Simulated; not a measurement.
**Molecular dynamics of K$_{2}$ZrO$_{3}$**

Input:

```yaml
crystal:
  lattice:
    - [5.943127, 0.0, 0.0]
    - [0.0, 10.557673, 0.0]
    - [0.0, 0.0, 7.030839]
  atoms:
    - { symbol: K, position: [0.24180185, 0.08485719, 0.60376012] }
    - { symbol: K, position: [0.26197819, 0.4260553, 0.57320034] }
    - { symbol: K, position: [0.73464065, 0.91802165, 0.36972739] }
    - { symbol: K, position: [0.2419445, 0.57781729, 0.08285522] }
    - { symbol: K, position: [0.25403042, 0.90209226, 0.12631166] }
    - { symbol: K, position: [0.76686237, 0.58043192, 0.4061633] }
    - { symbol: K, position: [0.75548349, 0.42098778, 0.86901256] }
    - { symbol: K, position: [0.74693855, 0.07811483, 0.89519669] }
    - { symbol: Zr, position: [0.28783362, 0.23722621, 0.1293541] }
    - { symbol: Zr, position: [0.79330912, 0.23893634, 0.31608701] }
    - { symbol: Zr, position: [0.20918795, 0.76538902, 0.69463316] }
    - { symbol: Zr, position: [0.70322452, 0.75553033, 0.8796171] }
    - { symbol: O, position: [0.93876937, 0.63796982, 0.78049394] }
    - { symbol: O, position: [0.43762358, 0.89321354, 0.80250496] }
    - { symbol: O, position: [0.52979304, 0.36022331, 0.25558447] }
    - { symbol: O, position: [0.03713123, 0.12406521, 0.18210718] }
    - { symbol: O, position: [0.03941727, 0.37737099, 0.21224272] }
    - { symbol: O, position: [0.52532508, 0.11417056, 0.22868677] }
    - { symbol: O, position: [0.4679316, 0.6310811, 0.72565893] }
    - { symbol: O, position: [1.00095903, 0.88431095, 0.83731587] }
    - { symbol: O, position: [0.18037729, 0.79494723, 0.43635172] }
    - { symbol: O, position: [0.84773604, 0.24459278, 0.59538297] }
    - { symbol: O, position: [0.31848793, 0.2588749, 0.86765555] }
    - { symbol: O, position: [0.70420227, 0.72421917, 0.14402558] }
basis:
  ecutwfc: 420.0
kpoints:
  mp_grid: { grid: [2, 1, 1] }
hamiltonian:
  xc: pbe
scf:
  occupations: { method: fermi_dirac, width: 0.05 }
  lower_state_search: "off"
md:
  timestep: 1
  n_steps: 170
  ensemble: nve
  temperature: 1560.0
  initial_velocities: maxwell_boltzmann
  seed: 60773
```

Launched with:

```bash
$ dft run input.yaml --threads 1 --pin off --max-ram 3072MiB --backend cpu --events-out ev --progress --plain --runs-dir out
```

It goes on from the last frame of an earlier run, with new velocities.

Output, in part (step lines):

```
md step     0: t =     0.00 fs  T =  1560.0 K  F+E_penalty+E_count = -35874.48893117 eV  E_kin = 4.637849 eV  conserved = -35869.85108241 eV  (10 SCF iters)
md step     1: t =     1.00 fs  T =  1564.9 K  F+E_penalty+E_count = -35874.50361531 eV  E_kin = 4.652470 eV  conserved = -35869.85114555 eV  (9 SCF iters)
md step     2: t =     2.00 fs  T =  1570.3 K  F+E_penalty+E_count = -35874.51965573 eV  E_kin = 4.668402 eV  conserved = -35869.85125397 eV  (9 SCF iters)
md step     3: t =     3.00 fs  T =  1575.5 K  F+E_penalty+E_count = -35874.53535694 eV  E_kin = 4.683956 eV  conserved = -35869.85140109 eV  (9 SCF iters)
md step     4: t =     4.00 fs  T =  1579.9 K  F+E_penalty+E_count = -35874.54845033 eV  E_kin = 4.696875 eV  conserved = -35869.85157519 eV  (9 SCF iters)
md step     5: t =     5.00 fs  T =  1582.4 K  F+E_penalty+E_count = -35874.55627815 eV  E_kin = 4.704517 eV  conserved = -35869.85176066 eV  (4 SCF iters)
md step     6: t =     6.00 fs  T =  1582.3 K  F+E_penalty+E_count = -35874.55603752 eV  E_kin = 4.704098 eV  conserved = -35869.85193953 eV  (3 SCF iters)
md step     7: t =     7.00 fs  T =  1578.5 K  F+E_penalty+E_count = -35874.54506238 eV  E_kin = 4.692970 eV  conserved = -35869.85209249 eV  (3 SCF iters)
[... lines left out ...]
md step   170: t =   170.00 fs  T =  1124.9 K  F+E_penalty+E_count = -35873.19543721 eV  E_kin = 3.344411 eV  conserved = -35869.85102643 eV  (9 SCF iters)
```

The steps, from the saved trajectory:

```json
{"time (fs)": "0.0", "T (K)": "1560", "potential energy less start (eV)": "0.000", "conserved less start (meV/atom)": "0.00"}
{"time (fs)": "5.0", "T (K)": "1582", "potential energy less start (eV)": "-0.067", "conserved less start (meV/atom)": "-0.03"}
{"time (fs)": "10.0", "T (K)": "1539", "potential energy less start (eV)": "0.060", "conserved less start (meV/atom)": "-0.05"}
{"time (fs)": "15.0", "T (K)": "1389", "potential energy less start (eV)": "0.507", "conserved less start (meV/atom)": "-0.01"}
{"time (fs)": "20.0", "T (K)": "1229", "potential energy less start (eV)": "0.983", "conserved less start (meV/atom)": "0.01"}
{"time (fs)": "25.0", "T (K)": "1130", "potential energy less start (eV)": "1.280", "conserved less start (meV/atom)": "-0.01"}
{"time (fs)": "30.0", "T (K)": "1055", "potential energy less start (eV)": "1.501", "conserved less start (meV/atom)": "-0.03"}
{"time (fs)": "35.0", "T (K)": "953", "potential energy less start (eV)": "1.805", "conserved less start (meV/atom)": "-0.03"}
{"time (fs)": "40.0", "T (K)": "835", "potential energy less start (eV)": "2.154", "conserved less start (meV/atom)": "0.01"}
{"time (fs)": "45.0", "T (K)": "800", "potential energy less start (eV)": "2.261", "conserved less start (meV/atom)": "0.02"}
{"time (fs)": "50.0", "T (K)": "883", "potential energy less start (eV)": "2.013", "conserved less start (meV/atom)": "-0.01"}
{"time (fs)": "55.0", "T (K)": "1013", "potential energy less start (eV)": "1.625", "conserved less start (meV/atom)": "-0.02"}
{"time (fs)": "60.0", "T (K)": "1149", "potential energy less start (eV)": "1.220", "conserved less start (meV/atom)": "-0.03"}
{"time (fs)": "65.0", "T (K)": "1231", "potential energy less start (eV)": "0.975", "conserved less start (meV/atom)": "-0.06"}
{"time (fs)": "70.0", "T (K)": "1193", "potential energy less start (eV)": "1.090", "conserved less start (meV/atom)": "-0.02"}
{"time (fs)": "75.0", "T (K)": "1143", "potential energy less start (eV)": "1.239", "conserved less start (meV/atom)": "0.02"}
{"time (fs)": "80.0", "T (K)": "1180", "potential energy less start (eV)": "1.131", "conserved less start (meV/atom)": "-0.01"}
{"time (fs)": "85.0", "T (K)": "1231", "potential energy less start (eV)": "0.977", "conserved less start (meV/atom)": "-0.04"}
{"time (fs)": "90.0", "T (K)": "1230", "potential energy less start (eV)": "0.982", "conserved less start (meV/atom)": "-0.03"}
{"time (fs)": "95.0", "T (K)": "1197", "potential energy less start (eV)": "1.079", "conserved less start (meV/atom)": "-0.03"}
{"time (fs)": "100.0", "T (K)": "1135", "potential energy less start (eV)": "1.263", "conserved less start (meV/atom)": "-0.01"}
{"time (fs)": "105.0", "T (K)": "1111", "potential energy less start (eV)": "1.334", "conserved less start (meV/atom)": "0.01"}
{"time (fs)": "110.0", "T (K)": "1154", "potential energy less start (eV)": "1.207", "conserved less start (meV/atom)": "-0.04"}
{"time (fs)": "115.0", "T (K)": "1150", "potential energy less start (eV)": "1.218", "conserved less start (meV/atom)": "-0.05"}
{"time (fs)": "120.0", "T (K)": "1070", "potential energy less start (eV)": "1.457", "conserved less start (meV/atom)": "0.00"}
{"time (fs)": "125.0", "T (K)": "1020", "potential energy less start (eV)": "1.606", "conserved less start (meV/atom)": "0.00"}
{"time (fs)": "130.0", "T (K)": "1012", "potential energy less start (eV)": "1.627", "conserved less start (meV/atom)": "-0.03"}
{"time (fs)": "135.0", "T (K)": "1004", "potential energy less start (eV)": "1.653", "conserved less start (meV/atom)": "0.00"}
{"time (fs)": "140.0", "T (K)": "1068", "potential energy less start (eV)": "1.463", "conserved less start (meV/atom)": "-0.02"}
{"time (fs)": "145.0", "T (K)": "1143", "potential energy less start (eV)": "1.240", "conserved less start (meV/atom)": "-0.04"}
{"time (fs)": "150.0", "T (K)": "1167", "potential energy less start (eV)": "1.169", "conserved less start (meV/atom)": "-0.02"}
{"time (fs)": "155.0", "T (K)": "1192", "potential energy less start (eV)": "1.093", "conserved less start (meV/atom)": "-0.01"}
{"time (fs)": "160.0", "T (K)": "1221", "potential energy less start (eV)": "1.007", "conserved less start (meV/atom)": "-0.04"}
{"time (fs)": "165.0", "T (K)": "1192", "potential energy less start (eV)": "1.092", "conserved less start (meV/atom)": "-0.04"}
{"time (fs)": "170.0", "T (K)": "1125", "potential energy less start (eV)": "1.293", "conserved less start (meV/atom)": "0.00"}
```

The run went to its last step. The conserved energy stayed within 0.062 meV per atom of its start (net change 0.0023 meV per atom), so the integration is sound. A run of 0.17 ps of so small a system gives no equilibrium averages. Limits of this set-up: coarse k mesh.

Mean squared displacements from the first frame to the last, about the centre of mass: K 0.20 Å², Zr 0.12 Å², O 0.27 Å².

Last frame:

```xyz
24
Lattice="5.9431 0.0000 0.0000 0.0000 10.5577 0.0000 0.0000 0.0000 7.0308" Properties=species:S:1:pos:R:3
K 1.543 0.796 4.201
K 1.393 4.146 4.511
K 4.666 9.451 2.672
K 1.850 6.272 0.862
K 1.318 9.729 1.218
K 4.380 6.323 2.573
K 4.739 4.304 5.758
K 4.020 0.673 6.333
Zr 1.701 2.793 1.118
Zr 4.715 2.833 2.383
Zr 1.211 7.706 4.739
Zr 4.240 8.000 5.904
O 5.652 6.583 5.378
O 2.478 9.122 5.458
O 3.226 4.005 1.474
O 0.301 1.368 1.743
O 0.176 4.059 1.639
O 3.118 1.491 2.027
O 2.876 6.458 5.160
O 5.632 9.137 5.095
O 0.975 7.633 2.677
O 4.991 2.771 4.273
O 2.050 2.445 6.179
O 3.959 8.351 0.605
```

Run time: 14 min on 1 thread of Arm Neoverse V1, with other jobs on the host, peak memory 0.75 GiB.
